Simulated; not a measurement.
# Co3Ge2: a scan of the volume, part 2 of 2

The task, for Co3Ge2: follow energy and moments against volume.

DFT PBEsol, scalar-relativistic, plane waves, PAW. The steps go on from the part before.

### 5 V/V0 = 0.92, start: antiparallel moments

File input.yaml:

```yaml
crystal:
  lattice:
    - [3.7954314463, 0.0, 0.0]
    - [-1.8977157231, 3.2869400508, 0.0]
    - [0.0, 0.0, 4.7076414683]
  atoms:
    - { symbol: Co, position: [0.6666666667, 0.3333333333, 0.24226979], spin: 3.0 }
    - { symbol: Co, position: [0.6666666667, 0.3333333333, 0.75773021], spin: 3.0 }
    - { symbol: Co, position: [0.0, 0.0, 0.5], spin: -3.0 }
    - { symbol: Ge, position: [0.0, 0.0, 0.0] }
    - { symbol: Ge, position: [0.3333333333, 0.6666666667, 0.5] }
basis:
  ecutwfc: 420
kpoints:
  mp_grid: { grid: [12, 12, 8] }
hamiltonian:
  xc: pbesol
scf:
  occupations: { method: gaussian, width: 0.1 }
  lower_state_search: "off"
output:
  forces: true
  stress: true
  eigenvalues: true
  populations: true
  write_density: true
  write_potential: true
  elf: true
  volumetric_format: npy
magnetization:
  spin_polarized: true
```

Started as:

```console
$ dft run input.yaml --threads 1 --pin off --max-ram 2560MiB --backend cpu --events-out ev --progress --plain --runs-dir out
```

The program printed:

```text
Warning: RAYON_NUM_THREADS=1 ignored (pool sized by the plan → 1); use --threads N
Engine: dft, x86_64-unknown-linux-gnu
Pseudopotentials: kind: paw
Pseudopotential: Co, paw, valence charge 17, recommended cutoff 420 eV (normal), Co.paw
Pseudopotential: Ge, paw, valence charge 14, recommended cutoff 420 eV (normal), Ge.paw
Functional definition: PBEsol
  exchange = pbesol_x
  correlation = pbesol_c
Crystal: 5 atoms, lattice volume = 58.730 Å³
Basis set: ecut = 420 eV, 1143 PW (Γ), exchange–correlation on 54×54×64 points (8 copies of the dense FFT grid, shifted against one another)
Bands: 53, of which v1, the nominal top of the filled ones, is band 40 counted from 1 (39 counted from 0)
Symmetry: 12 space group operations
Space group: P-6m2 (ITA 187), of the structure as read, at distance tolerance 3.9e-5 Å
Magnetic group: BNS 187.209 (UNI 1439), of the structure as read, at distance tolerance 3.9e-5 Å
k-points: 95 of 1152 (time reversal used)
Non-local potential: Co, projectors of the file, l = 0: 3, l = 1: 2, l = 2: 3, l = 3: 1
Non-local potential: Ge, projectors of the file, l = 0: 2, l = 1: 2, l = 2: 3, l = 3: 1
PAW form: soft (Blöchl's): semilocal exchange-correlation on the pseudo side does not see the compensation charge
PAW frozen core: Co, regenerated for the run's functional, and the local potential with it (the file was generated under x = pbe(κ = 0.804, μ = 0.2195149727645171), c = pbe(β = 0.06672455060314922))
PAW frozen core: Ge, regenerated for the run's functional, and the local potential with it (the file was generated under x = pbe(κ = 0.804, μ = 0.2195149727645171), c = pbe(β = 0.06672455060314922))
PAW one-centre angular grid: Co, 590 points (default); XC on 64 Gauss nodes
PAW one-centre angular grid: Ge, 590 points (default); XC on 64 Gauss nodes
Initial density: superposition of atomic densities (chi_scale 0.1, normalization cell)
Starting moments: Σ|m| = 9 μB on 3 of 5 sites
Initial wavefunctions: pseudopotential atomic-orbital guess
Functional: x = pbesol(κ = 0.804, μ = 0.12345679012345678), c = pbesol(β = 0.046)
SCF iter   1: F=—  HF=-23785.726978 eV  |F-HF|=—  |Δ(HF+E_count)|=         —  Δρ=1.87e-1 (↑1.87e-1 ↓1.26e-1)  dr2=7.81e0  dr2_m=1.24e1  M=2.260 μB ∫|m|=4.394 μB  β_m=0.30  ethr=3.10e-3  ⟨swp⟩=5.8  Hψ=34787  notcnv=0  defer=121
preconditioner: auto → Kerker (q_TF=auto, 2.867 Å⁻¹)  [metal: Δε(μ)=0.006 eV  Ē_g=17.665 eV  σ=0.100 eV  W_gap=0.03  n_scr=22 (ndim 8)  ℏωp=35.9 eV  f_vac=0.000  D(μ)=4.18/eV (n_scr^D=52)]
spin=Collinear: Kerker preconditioning applied to the charge; magnetization (m = ρ↑ − ρ↓) channel mixes plain (no charge-response kernel on spin).
SCF iter   2: F=—  HF=-23785.258401 eV  |F-HF|=—  |Δ(HF+E_count)|=   4.69e-1  Δρ=1.84e-1 (↑1.11e-1 ↓1.84e-1)  dr2=4.22e0  dr2_m=1.12e1  M=1.490 μB ∫|m|=4.556 μB  β_m=0.30  ethr=3.10e-3  ⟨swp⟩=2.2  Hψ=14584  notcnv=0  defer=1247
Mixer restart at iter 2: flushing history
spin-set hold released at iteration 2 (the charge has settled, or the pull on large starting moments outlasts its swing): the magnetisation degrees of freedom join the quasi-Newton model from the next iteration; the mixer history was flushed
SCF iter   3: F=—  HF=-23785.936730 eV  |F-HF|=—  |Δ(HF+E_count)|=   6.78e-1  Δρ=1.73e-1 (↑1.73e-1 ↓6.59e-2)  dr2=7.68e0  dr2_m=7.50e0  M=2.542 μB ∫|m|=4.319 μB  β_m=0.49  ethr=3.10e-3  ⟨swp⟩=2.1  Hψ=14323  notcnv=0  defer=1207
SCF iter   4: F=—  HF=-23787.795747 eV  |F-HF|=—  |Δ(HF+E_count)|=    1.86e0  Δρ=2.49e-1 (↑9.57e-2 ↓2.49e-1)  dr2=4.09e1  dr2_m=7.15e0  M=0.396 μB ∫|m|=3.094 μB  β_m=0.11  ethr=3.10e-3  ⟨swp⟩=2.9  Hψ=19861  notcnv=0  defer=1202  recentre
SCF iter   5: F=—  HF=-23786.081579 eV  |F-HF|=—  |Δ(HF+E_count)|=    1.71e0  Δρ=9.81e-2 (↑9.81e-2 ↓7.65e-2)  dr2=1.25e0  dr2_m=3.96e0  M=1.942 μB ∫|m|=3.716 μB  β_m=0.31  ethr=3.10e-3  ⟨swp⟩=2.2  Hψ=15496  notcnv=0  defer=1249
SCF iter   6: F=—  HF=-23786.605869 eV  |F-HF|=—  |Δ(HF+E_count)|=   5.24e-1  Δρ=1.80e-2 (↑1.60e-2 ↓1.80e-2)  dr2=7.91e-2  dr2_m=1.26e-1  M=1.548 μB ∫|m|=1.856 μB  β_m=0.66  ethr=1.59e-3  ⟨swp⟩=2.5  Hψ=15484  notcnv=0  defer=1236
SCF iter   7: F=—  HF=-23786.642187 eV  |F-HF|=—  |Δ(HF+E_count)|=   3.63e-2  Δρ=1.29e-2 (↑4.00e-3 ↓1.29e-2)  dr2=9.64e-2  dr2_m=2.14e-2  M=1.492 μB ∫|m|=1.761 μB  β_m=0.68  ethr=1.00e-4  ⟨swp⟩=2.0  Hψ=18677  notcnv=0  defer=1210
SCF iter   8: F=—  HF=-23786.646835 eV  |F-HF|=—  |Δ(HF+E_count)|=   4.65e-3  Δρ=7.41e-3 (↑6.07e-3 ↓7.41e-3)  dr2=7.24e-2  dr2_m=3.44e-3  M=1.527 μB ∫|m|=1.775 μB  β_m=0.63  ethr=1.00e-4  ⟨swp⟩=2.0  Hψ=12936  notcnv=0  defer=1209
SCF iter   9: F=—  HF=-23786.641453 eV  |F-HF|=—  |Δ(HF+E_count)|=   5.38e-3  Δρ=2.55e-3 (↑1.56e-3 ↓2.55e-3)  dr2=7.34e-3  dr2_m=2.81e-4  M=1.543 μB ∫|m|=1.783 μB  β_m=0.82  ethr=9.17e-5  ⟨swp⟩=2.0  Hψ=12253  notcnv=0  defer=1191
[... 5 lines left out ...]
SCF iter  15: F=—  HF=-23786.640994 eV  |F-HF|=—  |Δ(HF+E_count)|=   6.03e-6  Δρ=1.51e-4 (↑9.36e-5 ↓1.51e-4)  dr2=2.58e-5  dr2_m=7.80e-7  M=1.521 μB ∫|m|=1.756 μB  β_m=0.91  ethr=1.52e-7  ⟨swp⟩=1.0  Hψ=8949  notcnv=0  defer=1191
SCF iter  16: F=—  HF=-23786.640989 eV  |F-HF|=—  |Δ(HF+E_count)|=   5.91e-6  Δρ=5.19e-5 (↑2.38e-5 ↓5.19e-5)  dr2=1.83e-6  dr2_m=2.25e-7  M=1.519 μB ∫|m|=1.753 μB  β_m=0.90  ethr=3.27e-8  ⟨swp⟩=1.0  Hψ=8964  notcnv=0  defer=1191
SCF iter  17: F=—  HF=-23786.640988 eV  |F-HF|=—  |Δ(HF+E_count)|=   7.61e-8  Δρ=3.80e-5 (↑2.45e-5 ↓3.80e-5)  dr2=1.80e-6  dr2_m=2.81e-8  M=1.519 μB ∫|m|=1.753 μB  β_m=0.86  ethr=2.32e-9  ⟨swp⟩=2.0  Hψ=10605  notcnv=0  defer=1191
SCF iter  18: F=—  HF=-23786.640988 eV  |F-HF|=—  |Δ(HF+E_count)|=   5.68e-8  Δρ=2.83e-5 (↑1.78e-5 ↓2.83e-5)  dr2=1.01e-6  dr2_m=1.60e-8  M=1.519 μB ∫|m|=1.753 μB  β_m=0.93  ethr=2.28e-9  ⟨swp⟩=1.0  Hψ=8871  notcnv=0  defer=1191
iter 19 met the thresholds in force, and the SCF goes on: an eigenvalue changes by 1.01 meV, over its tolerance of 0.50 meV (output.eigenvalues, Limitations)
SCF iter  19: F=-23786.640988 eV  HF=-23786.640988 eV  |F-HF|=6.27e-8  |Δ(HF+E_count)|=   3.62e-8  Δρ=6.03e-6 (↑6.03e-6 ↓5.94e-6)  dr2=6.10e-8  dr2_m=1.88e-10  M=1.519 μB ∫|m|=1.753 μB  β_m=0.83  ethr=1.27e-10  ⟨swp⟩=12.7  Hψ=67134  notcnv=0
iter 20 met the thresholds in force, and the SCF goes on: an eigenvalue changes by 0.77 meV, over its tolerance of 0.50 meV (output.eigenvalues, Limitations)
SCF iter  20: F=-23786.640988 eV  HF=-23786.640988 eV  |F-HF|=3.31e-8  |Δ(HF+E_count)|=   7.89e-9  Δρ=6.42e-6 (↑3.00e-6 ↓6.42e-6)  dr2=3.96e-8  dr2_m=1.82e-9  M=1.519 μB ∫|m|=1.753 μB  β_m=1.00  ethr=7.72e-11  ⟨swp⟩=5.4  Hψ=53708  notcnv=0
Mixer restart at iter 20: flushing history
SCF iter  21: F=-23786.640975 eV  HF=-23786.640989 eV  |F-HF|=1.40e-5  |Δ(HF+E_count)|=   6.30e-7  Δρ=1.09e-4 (↑6.62e-5 ↓1.09e-4)  dr2=1.52e-5  dr2_m=3.15e-7  M=1.519 μB ∫|m|=1.753 μB  β_m=1.00  ethr=5.02e-11  ⟨swp⟩=2.9  Hψ=17391  notcnv=0  κ⁻¹=1.0e0(r=1)
```

Wall time 2.2 min (1 thread of Intel Xeon Platinum 8259CL at 2.50GHz (Skylake/Cascade Lake), shared host).

It was stopped at the time limit.

These runs hit the time limit and are left out: V/V0 = 0.96; V/V0 = 1.1; V/V0 = 1.18.

### 6 What came out

This closing draws on all 2 parts.

| quantity | value |
| --- | --- |
| volume: V/V0 = 0.8 | pressure 60.6 GPa, no gap on the mesh, moments Co +0.35 (×2), Co +0.19 μB |
| volume: V/V0 = 0.86 | pressure 32.5 GPa, no gap on the mesh, moments Co +0.51 (×2), Co +0.26 μB |
| volume: V/V0 = 0.92 | stopped at the time limit |

What this shows: The runs that ended are listed; they are too few to show a trend.
